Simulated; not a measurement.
# An interface of In on GaAs

This session takes GaAs and sets out to strain In to the base's plane, then build the interface, and read its line-up and energy.

Program: an electronic-structure code. Level of theory: DFT LDA, scalar-relativistic, plane waves, PAW. These are calculated values, not measurements.

1 further run of the same task is left out (set aside as unsound or not needed).

## (1) The starting structure

It takes space group F-43m (No. 216, cubic). Conventional cell: a = 5.603 Å, b = 5.603 Å, c = 5.603 Å, α = 90.00°, β = 90.00°, γ = 90.00°. Ga (site symmetry -43m) has 4 As at 2.43 Å as nearest neighbours. As (site symmetry -43m) has 4 Ga at 2.43 Å as nearest neighbours.

Structure file:

```xyz
2
Lattice="0.0000 2.8017 2.8017 2.8017 0.0000 2.8017 2.8017 2.8017 0.0000" Properties=species:S:1:pos:R:3 pbc="T T T"
Ga    0.0000    0.0000    0.0000
As    4.2025    4.2025    4.2025
```

It goes back to an entry of the Materials Project.

It is the result of an earlier relaxation at this level (volume 21.99 Å³/atom; gap on the mesh: 0.49 eV).

## (2) Band edges and mean potential of the bulk

Contents of input.yaml:

```yaml
crystal:
  lattice:
    - [0.0, 2.8016907946, 2.8016907946]
    - [2.8016907946, 0.0, 2.8016907946]
    - [2.8016907946, 2.8016907946, 0.0]
  atoms:
    - { symbol: Ga, position: [0.0, 0.0, 0.0] }
    - { symbol: As, position: [0.75, 0.75, 0.75] }
basis:
  ecutwfc: 420
kpoints:
  mp_grid: { grid: [12, 12, 12] }
  band_path: { path: [VBM, CBM], npoints: 2 }
hamiltonian:
  xc: lda
scf:
  occupations: { method: gaussian, width: 0.02 }
output:
  forces: true
  stress: true
  eigenvalues: true
```

On the command line:

```sh
dft run input.yaml --threads 8 --pin off --max-ram 20480MiB --backend cpu --events-out ev --progress --plain --runs-dir out
```

Output, shortened:

```text
[...]
SCF converged after 6 iterations
Free energy (F): -8481.297563 eV
[...]
E sigma→0 (E₀):  -8481.297563 eV
Fermi energy:    8.481527 eV
[...]
--- Forces (eV/Å), atoms counted from 1 ---
  atom   1  Ga    -0.00000000     0.00000000    -0.00000000
  atom   2  As     0.00000000     0.00000000     0.00000000
[...]
--- Stress (GPa, compression-positive) ---
       -0.005721      -0.000000      -0.000000
       -0.000000      -0.005721       0.000000
       -0.000000       0.000000      -0.005721
  P = ⅓ Tr σ = -0.0057 GPa (-0.057 kbar)
--- Band table (eV; the first three rows and the last of 72) ---
  k-point 0: bands = ["-27.0885", "-27.0885", "-27.0885", "-27.0775", "-27.0775", "-6.7097", "-6.7097", "-6.7097", "-6.6249", "-6.6249", "-4.7399", "8.2379", "8.2379", "8.2379", "8.7242", "11.9334", "11.9334", "11.9334"]
[...]
```

Wall time 1.6 s (8 threads of Arm Neoverse V2, shared host); peak memory 0.42 GiB.

It gives the reference energy and the valence top over the mean potential, needed to line up the bands later. Its energy with the smearing taken to zero: -4240.6488 eV/atom.

## (3) The film's bulk on the base's lattice

The (101) plane of In is fitted to the (111) plane of GaAs, a strain of +5.1 % along x and +5.1 % along y; the third vector and the atoms relax.

Contents of input.yaml:

```yaml
crystal:
  lattice:
    - [6.8627128638, 0.0, 0.0]
    - [-3.4313564319, 5.9432836789, 0.0]
    - [1.7159569252, 0.990386367, 2.5133889871]
  atoms:
    - { symbol: In, position: [0.5, 0.5, 0.0] }
    - { symbol: In, position: [0.0, 0.5, 0.0] }
    - { symbol: In, position: [0.5, 0.0, 0.0] }
    - { symbol: In, position: [0.0, 0.0, 0.0] }
basis:
  ecutwfc: 420
kpoints:
  mp_grid: { grid: [6, 6, 14] }
hamiltonian:
  xc: lda
scf:
  occupations: { method: gaussian, width: 0.1 }
output:
  forces: true
  stress: true
  eigenvalues: true
relax:
  adjacent_minimum: "off"
  f_tol: 0.01
  max_steps: 50
  cell: { fix: [a, b, gamma], stress_tol: 0.1 }
```

On the command line:

```sh
dft run input.yaml --threads 8 --pin off --max-ram 20480MiB --backend cpu --events-out ev --progress --plain --runs-dir out
```

Output:

```text
Warning: RAYON_NUM_THREADS=8 ignored (pool sized by the plan → 8); use --threads N
Engine: dft, aarch64-unknown-linux-gnu
Pseudopotentials: kind: paw
Pseudopotential: In, paw, valence charge 13, recommended cutoff 420 eV (normal), In.paw
Functional definition: SPW92
  exchange = slater_x
  correlation = pw_c
Crystal: 4 atoms, lattice volume = 102.514 Å³
Basis set: ecut = 420 eV, 2037 PW (Γ)
Bands: 32, of which v1, the nominal top of the filled ones, is band 26 counted from 1 (25 counted from 0)
Symmetry: 8 space group operations
Space group: C2/m (ITA 12), of the structure as read, at distance tolerance 4.7e-5 Å
k-points: 256 of 504
Non-local potential: In, projectors of the file, l = 0: 2, l = 1: 2, l = 2: 2, l = 3: 2
PAW form: soft (Blöchl's): semilocal exchange-correlation on the pseudo side does not see the compensation charge
PAW frozen core: In, regenerated for the run's functional, and the local potential with it (the file was generated under x = pbe(κ = 0.804, μ = 0.2195149727645171), c = pbe(β = 0.06672455060314922))
PAW one-centre angular grid: In, 590 points (default); XC on 64 Gauss nodes
Initial density: superposition of atomic densities (neutral atoms: chi_scale 0, normalization atom), corrected by the library's trained network
Initial wavefunctions: pseudopotential atomic-orbital guess
Functional: x = slater, c = lda
SCF iter   1: F=—  HF=-21828.623491 eV  |F-HF|=—  |Δ(HF+E_count)|=         —  Δρ=7.50e-3  dr2=3.34e-2  ethr=1.77e-3  ⟨swp⟩=6.5  Hψ=36160  notcnv=0  defer=7
preconditioner: auto → Kerker (q_TF=auto, 2.436 Å⁻¹)  [metal: Δε(μ)=0.021 eV  Ē_g=14.988 eV  σ=0.100 eV  W_gap=0.12  n_scr=28 (ndim 8)  ℏωp=26.4 eV  f_vac=0.000  D(μ)=1.85/eV (n_scr^D=6)]
SCF iter   2: F=—  HF=-21828.610450 eV  |F-HF|=—  |Δ(HF+E_count)|=   1.30e-2  Δρ=2.96e-3  dr2=5.34e-3  ethr=6.43e-5  ⟨swp⟩=2.4  Hψ=16926  notcnv=0  defer=8
SCF iter   3: F=—  HF=-21828.608633 eV  |F-HF|=—  |Δ(HF+E_count)|=   1.82e-3  Δρ=4.92e-4  dr2=2.52e-4  ethr=1.03e-5  ⟨swp⟩=2.0  Hψ=13004  notcnv=0  defer=8
SCF iter   4: F=—  HF=-21828.608597 eV  |F-HF|=—  |Δ(HF+E_count)|=   3.57e-5  Δρ=9.27e-5  dr2=1.15e-5  ethr=4.84e-7  ⟨swp⟩=2.0  Hψ=9405  notcnv=0  defer=8
SCF iter   5: F=—  HF=-21828.608586 eV  |F-HF|=—  |Δ(HF+E_count)|=   1.18e-5  Δρ=2.73e-5  dr2=7.40e-7  ethr=2.21e-8  ⟨swp⟩=2.9  Hψ=14836  notcnv=0  defer=8
SCF iter   6: F=-21828.608585 eV  HF=-21828.608585 eV  |F-HF|=5.97e-9  |Δ(HF+E_count)|=   2.79e-7  Δρ=5.32e-6  dr2=1.41e-8  ethr=1.92e-10  ⟨swp⟩=8.0  Hψ=37952  notcnv=0
SCF 1 converged in 6 iterations: F = -21828.608585 eV  dr2 = 1.41e-8
relax step   1: F+E_penalty+E_count = -21828.60858537 eV  Δ(F+E_penalty+E_count) = +0.000e0 eV  max|allowed force component| = 8.204e-29 eV/Å  Δτ_max = 0.0000 Å  P = -1.561 GPa  Ω = 102.514 Å³  fix = [a, b, gamma]  reactions: a -1.804, b -2.131 GPa; gamma +1.043 GPa/rad  (6 SCF iters, dr2 threshold 1.00e-7 eV, accepted)
Crystal: 4 atoms, lattice volume = 101.678 Å³
Basis set: ecut = 420 eV, 1997 PW (Γ)
Initial density: handed on by an earlier stage of this run
Initial wavefunctions: those handed on with the density
iter 1 solved again at ethr=3.48e-7 eV; its pass at ethr=3.10e-3 eV (dr2=1.81e-4 eV) is discarded
SCF iter   1: F=—  HF=-21828.612022 eV  |F-HF|=—  |Δ(HF+E_count)|=         —  Δρ=3.63e-4  dr2=1.58e-4  ethr=3.48e-7  ⟨swp⟩=2.5  Hψ=48474  notcnv=0  defer=1
preconditioner: auto → Kerker (q_TF=auto, 2.440 Å⁻¹)  [metal: Δε(μ)=0.006 eV  Ē_g=15.111 eV  σ=0.100 eV  W_gap=0.04  n_scr=28 (ndim 8)  ℏωp=26.6 eV  f_vac=0.000  D(μ)=1.94/eV (n_scr^D=8)]
SCF iter   2: F=—  HF=-21828.611990 eV  |F-HF|=—  |Δ(HF+E_count)|=   3.24e-5  Δρ=2.32e-4  dr2=6.14e-5  ethr=3.03e-7  ⟨swp⟩=1.3  Hψ=9452  notcnv=0  defer=1
SCF iter   3: F=—  HF=-21828.611975 eV  |F-HF|=—  |Δ(HF+E_count)|=   1.45e-5  Δρ=4.85e-5  dr2=3.06e-6  ethr=1.18e-7  ⟨swp⟩=2.1  Hψ=14869  notcnv=0  defer=1
SCF iter   4: F=-21828.611975 eV  HF=-21828.611975 eV  |F-HF|=5.75e-9  |Δ(HF+E_count)|=   6.83e-7  Δρ=8.96e-6  dr2=6.32e-8  ethr=7.69e-10  ⟨swp⟩=4.3  Hψ=38393  notcnv=0
SCF 2 converged in 4 iterations: F = -21828.611975 eV  dr2 = 6.32e-8
relax step   2: F+E_penalty+E_count = -21828.61197472 eV  Δ(F+E_penalty+E_count) = -3.389e-3 eV  max|allowed force component| = 4.102e-29 eV/Å  Δτ_max = 0.0000 Å  P = -1.172 GPa  Ω = 101.678 Å³  energy of the carried Pulay correction = +1.198e-4 eV  fix = [a, b, gamma]  reactions: a -1.392, b -1.736 GPa; gamma +0.805 GPa/rad  (4 SCF iters, dr2 threshold 4.00e-7 eV, accepted)
Crystal: 4 atoms, lattice volume = 100.775 Å³
Basis set: ecut = 420 eV, 1973 PW (Γ)
iter 1 solved again at ethr=5.12e-7 eV; its pass at ethr=3.10e-3 eV (dr2=2.66e-4 eV) is discarded
SCF iter   1: F=—  HF=-21828.614220 eV  |F-HF|=—  |Δ(HF+E_count)|=         —  Δρ=4.32e-4  dr2=2.22e-4  ethr=5.12e-7  ⟨swp⟩=2.5  Hψ=47335  notcnv=0
preconditioner: auto → Kerker (q_TF=auto, 2.443 Å⁻¹)  [metal: Δε(μ)=0.029 eV  Ē_g=15.148 eV  σ=0.100 eV  W_gap=0.16  n_scr=28 (ndim 8)  ℏωp=26.7 eV  f_vac=0.000  D(μ)=1.79/eV (n_scr^D=6)]
SCF iter   2: F=—  HF=-21828.614176 eV  |F-HF|=—  |Δ(HF+E_count)|=   4.40e-5  Δρ=2.79e-4  dr2=8.93e-5  ethr=4.27e-7  ⟨swp⟩=1.0  Hψ=8192  notcnv=0
SCF iter   3: F=—  HF=-21828.614154 eV  |F-HF|=—  |Δ(HF+E_count)|=   2.13e-5  Δρ=5.39e-5  dr2=3.83e-6  ethr=1.72e-7  ⟨swp⟩=2.1  Hψ=14875  notcnv=0
SCF iter   4: F=-21828.614153 eV  HF=-21828.614153 eV  |F-HF|=1.24e-8  |Δ(HF+E_count)|=   8.68e-7  Δρ=1.09e-5  dr2=9.19e-8  ethr=7.69e-10  ⟨swp⟩=4.2  Hψ=37935  notcnv=0
SCF 3 converged in 4 iterations: F = -21828.614153 eV  dr2 = 9.19e-8
relax step   3: F+E_penalty+E_count = -21828.61415348 eV  Δ(F+E_penalty+E_count) = -2.179e-3 eV  max|allowed force component| = 7.573e-29 eV/Å  Δτ_max = 0.0000 Å  P = -0.733 GPa  Ω = 100.775 Å³  energy of the carried Pulay correction = +2.504e-4 eV  fix = [a, b, gamma]  reactions: a -0.864, b -1.133 GPa; gamma +0.500 GPa/rad  (4 SCF iters, dr2 threshold 4.00e-7 eV, accepted)
Crystal: 4 atoms, lattice volume = 99.793 Å³
Basis set: ecut = 420 eV, 1965 PW (Γ)
iter 1 solved again at ethr=6.44e-7 eV; its pass at ethr=3.10e-3 eV (dr2=3.35e-4 eV) is discarded
SCF iter   1: F=—  HF=-21828.614199 eV  |F-HF|=—  |Δ(HF+E_count)|=         —  Δρ=4.83e-4  dr2=2.76e-4  ethr=6.44e-7  ⟨swp⟩=2.6  Hψ=47436  notcnv=0
preconditioner: auto → Kerker (q_TF=auto, 2.447 Å⁻¹)  [metal: Δε(μ)=0.004 eV  Ē_g=15.192 eV  σ=0.100 eV  W_gap=0.02  n_scr=28 (ndim 8)  ℏωp=26.8 eV  f_vac=0.000  D(μ)=1.55/eV (n_scr^D=6)]
SCF iter   2: F=—  HF=-21828.614143 eV  |F-HF|=—  |Δ(HF+E_count)|=   5.60e-5  Δρ=3.10e-4  dr2=1.11e-4  ethr=5.31e-7  ⟨swp⟩=1.0  Hψ=8192  notcnv=0
SCF iter   3: F=—  HF=-21828.614116 eV  |F-HF|=—  |Δ(HF+E_count)|=   2.72e-5  Δρ=5.94e-5  dr2=4.67e-6  ethr=2.13e-7  ⟨swp⟩=2.2  Hψ=14875  notcnv=0
SCF iter   4: F=—  HF=-21828.614115 eV  |F-HF|=—  |Δ(HF+E_count)|=   1.11e-6  Δρ=1.19e-5  dr2=1.18e-7  ethr=8.98e-9  ⟨swp⟩=2.2  Hψ=10239  notcnv=0
SCF iter   5: F=-21828.614115 eV  HF=-21828.614115 eV  |F-HF|=8.51e-10  |Δ(HF+E_count)|=   6.23e-9  Δρ=1.68e-6  dr2=3.10e-9  ethr=2.24e-10  ⟨swp⟩=5.2  Hψ=29224  notcnv=0
SCF 4 converged in 5 iterations: F = -21828.614115 eV  dr2 = 3.10e-9
relax step   4: F+E_penalty+E_count = -21828.61411488 eV  Δ(F+E_penalty+E_count) = +3.859e-5 eV  max|allowed force component| = 1.546e-28 eV/Å  Δτ_max = 0.0000 Å  P = -0.210 GPa  Ω = 99.793 Å³  energy of the carried Pulay correction = +3.936e-4 eV  fix = [a, b, gamma]  (5 SCF iters, dr2 threshold 1.16e-7 eV, rejected (line search))
Crystal: 4 atoms, lattice volume = 100.392 Å³
iter 1 solved again at ethr=2.24e-7 eV; its pass at ethr=3.10e-3 eV (dr2=1.16e-4 eV) is discarded
SCF iter   1: F=—  HF=-21828.614613 eV  |F-HF|=—  |Δ(HF+E_count)|=         —  Δρ=2.90e-4  dr2=9.90e-5  ethr=2.24e-7  ⟨swp⟩=3.1  Hψ=45705  notcnv=0
preconditioner: auto → Kerker (q_TF=auto, 2.445 Å⁻¹)  [metal: Δε(μ)=0.015 eV  Ē_g=15.176 eV  σ=0.100 eV  W_gap=0.08  n_scr=28 (ndim 8)  ℏωp=26.7 eV  f_vac=0.000  D(μ)=1.66/eV (n_scr^D=6)]
SCF iter   2: F=—  HF=-21828.614592 eV  |F-HF|=—  |Δ(HF+E_count)|=   2.10e-5  Δρ=1.85e-4  dr2=3.87e-5  ethr=1.90e-7  ⟨swp⟩=1.3  Hψ=9769  notcnv=0
SCF iter   3: F=—  HF=-21828.614582 eV  |F-HF|=—  |Δ(HF+E_count)|=   9.93e-6  Δρ=3.86e-5  dr2=2.00e-6  ethr=7.45e-8  ⟨swp⟩=2.1  Hψ=14837  notcnv=0
SCF iter   4: F=—  HF=-21828.614582 eV  |F-HF|=—  |Δ(HF+E_count)|=   2.85e-8  Δρ=7.64e-6  dr2=4.52e-8  ethr=3.85e-9  ⟨swp⟩=3.0  Hψ=15066  notcnv=0
SCF iter   5: F=—  HF=-21828.614582 eV  |F-HF|=—  |Δ(HF+E_count)|=  5.28e-10  Δρ=9.54e-7  dr2=9.99e-10  ethr=8.70e-11  ⟨swp⟩=2.0  Hψ=9782  notcnv=0
SCF iter   6: F=-21828.614582 eV  HF=-21828.614582 eV  |F-HF|=1.82e-11  |Δ(HF+E_count)|=  1.60e-10  Δρ=1.96e-7  dr2=3.84e-11  ethr=1.00e-12  ⟨swp⟩=5.4  Hψ=32895  notcnv=0
SCF 5 converged in 6 iterations: F = -21828.614582 eV  dr2 = 3.84e-11
relax step   5: F+E_penalty+E_count = -21828.61458225 eV  Δ(F+E_penalty+E_count) = -4.288e-4 eV  max|allowed force component| = 3.550e-29 eV/Å  Δτ_max = 0.0000 Å  P = -0.534 GPa  Ω = 100.392 Å³  energy of the carried Pulay correction = +3.061e-4 eV  fix = [a, b, gamma]  reactions: a -0.655, b -0.907 GPa; gamma +0.379 GPa/rad  (6 SCF iters, accepted)
Initial wavefunctions: pseudopotential atomic-orbital guess (no wavefunctions were taken with the density)
iter 1 solved again at ethr=1.58e-7 eV; its pass at ethr=3.10e-3 eV (dr2=8.23e-5 eV) is discarded
SCF iter   1: F=—  HF=-21828.614283 eV  |F-HF|=—  |Δ(HF+E_count)|=         —  Δρ=3.19e-5  dr2=1.72e-7  ethr=1.58e-7  ⟨swp⟩=2.9  Hψ=53595  notcnv=0
preconditioner: auto → Kerker (q_TF=auto, 2.445 Å⁻¹)  [metal: Δε(μ)=0.013 eV  Ē_g=15.171 eV  σ=0.100 eV  W_gap=0.07  n_scr=28 (ndim 8)  ℏωp=26.7 eV  f_vac=0.000  D(μ)=1.66/eV (n_scr^D=6)]
SCF iter   2: F=—  HF=-21828.614282 eV  |F-HF|=—  |Δ(HF+E_count)|=   9.99e-7  Δρ=1.65e-5  dr2=4.55e-8  ethr=3.32e-10  ⟨swp⟩=2.1  Hψ=14589  notcnv=0
SCF iter   3: F=—  HF=-21828.614282 eV  |F-HF|=—  |Δ(HF+E_count)|=   2.75e-9  Δρ=2.37e-6  dr2=2.66e-9  ethr=8.75e-11  ⟨swp⟩=2.4  Hψ=14292  notcnv=0
SCF iter   4: F=-21828.614282 eV  HF=-21828.614282 eV  |F-HF|=3.27e-11  |Δ(HF+E_count)|=  9.06e-10  Δρ=4.09e-7  dr2=7.23e-11  ethr=1.00e-12  ⟨swp⟩=4.1  Hψ=36261  notcnv=0
SCF 6 converged in 4 iterations: F = -21828.614282 eV  dr2 = 7.23e-11
relax step   6: F+E_penalty+E_count = -21828.61428242 eV  Δ(F+E_penalty+E_count) = +2.998e-4 eV  max|allowed force component| = 4.654e-29 eV/Å  Δτ_max = 0.0000 Å  P = -0.534 GPa  Ω = 100.392 Å³  fix = [a, b, gamma]  reactions: a -0.655, b -0.907 GPa; gamma +0.379 GPa/rad  stress off target by 4.61e-2 GPa on what of the cell is left free  SCF on the basis re-selected at this cell (its energy is not comparable with the rows above)  (4 SCF iters)
basis re-selected at this cell: Δ(F+E_penalty+E_count) = +2.998e-4 eV, ΔP = -0.001 GPa vs the last step (what re-selecting the basis moved, of the pressure what is left beyond the Pulay correction that the steps carried, after the strain that the cell walked since its last selection, with what the two solves' SCF thresholds leave and, on support functions, any second-order correction that the steps lacked; it is no measure of the basis error at this ecutwfc). This SCF's stress stands 4.61e-2 GPa from its target on what of the cell is left free (relax.cell.stress_tol is 1.00e-1 GPa) and its largest allowed force component is 4.65e-29 eV/Å (relax.f_tol is 1.00e-2 eV/Å): within both
SCF converged after 4 iterations
Free energy (F): -21828.614282 eV
Harris-Foulkes:  -21828.614282 eV  (|F-HF|=3.27e-11)
Internal energy: -21828.605964 eV  (E = F + TS)
E sigma→0 (E₀):  -21828.610123 eV
Entropy (-TS):   -0.008318 eV (-2.080 meV/atom)
Fermi energy:    10.509115 eV
--- Per-component energies (eV) ---
  E_band       = -81.688713
  E_kinetic    = 970.689507
  E_local      = -4228.483453  (includes V_loc(G=0)·N_el)
  E_nonlocal   = 1476.782940
  E_hartree    = 1652.042275
  E_xc         = -857.647067
  E_vxc        = -408.165470  (∫ρ·V_xc dr)
  E_paw        = -16051.186101  (= ΣΔE_a)
  E_vpaw       = -1196.596623  (= ΣTr[D̂ρ^β])
  E_aug_tail   = 0.000100  (compensation charges beyond the density's cutoff)
  E_ewald      = -4791.942309
  E_core_change = 1.138146  (= ΣΔE_core)
  E_smearing   = -0.008318  (= −TS)
  E_closure    = -0.000000  (closes the sum)
  Σ components = -21828.614282   (vs F -21828.614282, Δ=0.00e0)
--- Forces (eV/Å), atoms counted from 1 ---
  atom   1  In    -0.00000000    -0.00000000     0.00000000
  atom   2  In     0.00000000    -0.00000000     0.00000000
  atom   3  In     0.00000000    -0.00000000     0.00000000
  atom   4  In    -0.00000000     0.00000000     0.00000000
  max |Σ_I F_I| component: 4.06e-29 eV/Å
--- Stress (GPa, compression-positive) ---
       -0.717561       0.108444      -0.008313
        0.108444      -0.844257      -0.004498
       -0.008313      -0.004498      -0.041638
  P = ⅓ Tr σ = -0.5345 GPa (-5.345 kbar)
--- Band table (eV; the first three rows and the last of 256) ---
  k-point 0: bands = ["-4.3944", "-4.2630", "-4.2389", "-4.2389", "-4.2259", "-4.2173", "-4.2172", "-4.2101", "-3.9933", "-3.9789", "-3.9789", "-3.8976", "-3.8852", "-3.8204", "-3.8204", "-3.7916", "-3.7078", "-3.7012", "-3.7012", "-3.6522", "0.5960", "5.5700", "5.5704", "6.7777", "6.7778", "8.0822", "8.2769", "13.4034", "16.1591", "17.1204", "19.1225", "19.1230"]
  k-point 1: bands = ["-4.3672", "-4.2468", "-4.2126", "-4.2126", "-4.2019", "-4.1946", "-4.1945", "-4.1879", "-4.0005", "-3.9934", "-3.9934", "-3.9066", "-3.8947", "-3.8190", "-3.8189", "-3.7949", "-3.7335", "-3.7335", "-3.7300", "-3.6808", "0.7316", "5.3942", "5.3945", "7.0347", "7.2345", "7.2347", "9.5822", "13.5768", "15.0508", "17.2129", "18.4628", "18.4631"]
  k-point 2: bands = ["-4.2934", "-4.1988", "-4.1471", "-4.1471", "-4.1365", "-4.1291", "-4.1290", "-4.1277", "-4.0306", "-4.0306", "-4.0236", "-3.9293", "-3.9188", "-3.8188", "-3.8188", "-3.8148", "-3.8147", "-3.8104", "-3.7916", "-3.7537", "1.1436", "5.2282", "5.2283", "6.1696", "8.2380", "8.2384", "11.1833", "13.2495", "14.0866", "17.2016", "17.2019", "17.4924"]
  k-point 255: bands = ["-4.2852", "-4.2852", "-4.2326", "-4.2326", "-4.1214", "-4.1214", "-4.1126", "-4.1126", "-3.9640", "-3.9640", "-3.8963", "-3.8963", "-3.8830", "-3.8830", "-3.8493", "-3.8493", "-3.7074", "-3.7074", "-3.6595", "-3.6595", "5.8641", "5.8641", "6.6182", "6.6182", "9.1918", "9.1918", "10.7857", "10.7857", "13.2027", "13.2027", "13.8045", "13.8045"]
--- Relaxed structure (5 steps of the walk, 4 accepted, 1 SCFs on fresh bases) ---
  F+E_penalty+E_count = -21828.61428242 eV   max|allowed force component| = 4.654e-29 eV/Å   (the final SCF, on the basis selected at the relaxed cell)
  cell:  # Å, volume = 100.3920 Å³
    - [6.862569311603293, -8.200506505060422e-5, -0.04438792270285951]
    - [-3.4313556742712192, 5.943284111700049, 0.00023426717617484535]
    - [1.699652634989004, 0.981072442099977, 2.446818968343115]
  atoms:
    - { symbol: In, position: [0.49999999999999994, 0.5, -1.734723475976807e-18] }
    - { symbol: In, position: [-1.6456156099256547e-17, 0.5, 7.928228386300251e-19] }
    - { symbol: In, position: [0.5, 2.168404344971009e-19, -1.734723475976807e-18] }
    - { symbol: In, position: [2.4780725628078606e-36, 3.384989050609427e-36, -2.319757112808011e-36] }
```

Run time: 33 s. Hardware: 8 threads of Arm Neoverse V2, shared host; peak memory 0.96 GiB.

Relaxation path:

| step | E - E(step 1) (eV/cell) | largest force component (eV/Å) | pressure (GPa) | volume (Å³) |
| --- | --- | --- | --- | --- |
| 1 | 0.0000 | 0.0000 | -1.56 | 102.51 |
| 2 | -0.0034 | 0.0000 | -1.17 | 101.68 |
| 3 | -0.0056 | 0.0000 | -0.73 | 100.77 |
| 4 | -0.0055 | 0.0000 | -0.21 | 99.79 |
| 5 | -0.0060 | 0.0000 | -0.53 | 100.39 |
| 6 | -0.0057 | 0.0000 | -0.53 | 100.39 |

Step 1 is the start. Step 6 repeats the geometry before it on a plane-wave basis chosen anew for that cell, so its energy need not be comparable with the rows above. Step 4 was tried and not accepted.

|  | before | after | change |
| --- | --- | --- | --- |
| a (Å) | 6.863 | 6.863 | 0.0 % |
| b (Å) | 6.863 | 6.863 | 0.0 % |
| c (Å) | 3.200 | 3.137 | -2.0 % |
| β (°) | 57.58 | 57.53 | -0.1 % |
| volume (Å³/atom) | 25.63 | 25.10 | -2.1 % |
| shortest distance (Å) | 3.200 | 3.137 | -2.0 % |
| space group (0.01 Å) | R-3m | C2/m | changed |

(Continued in part 2 of 4.)
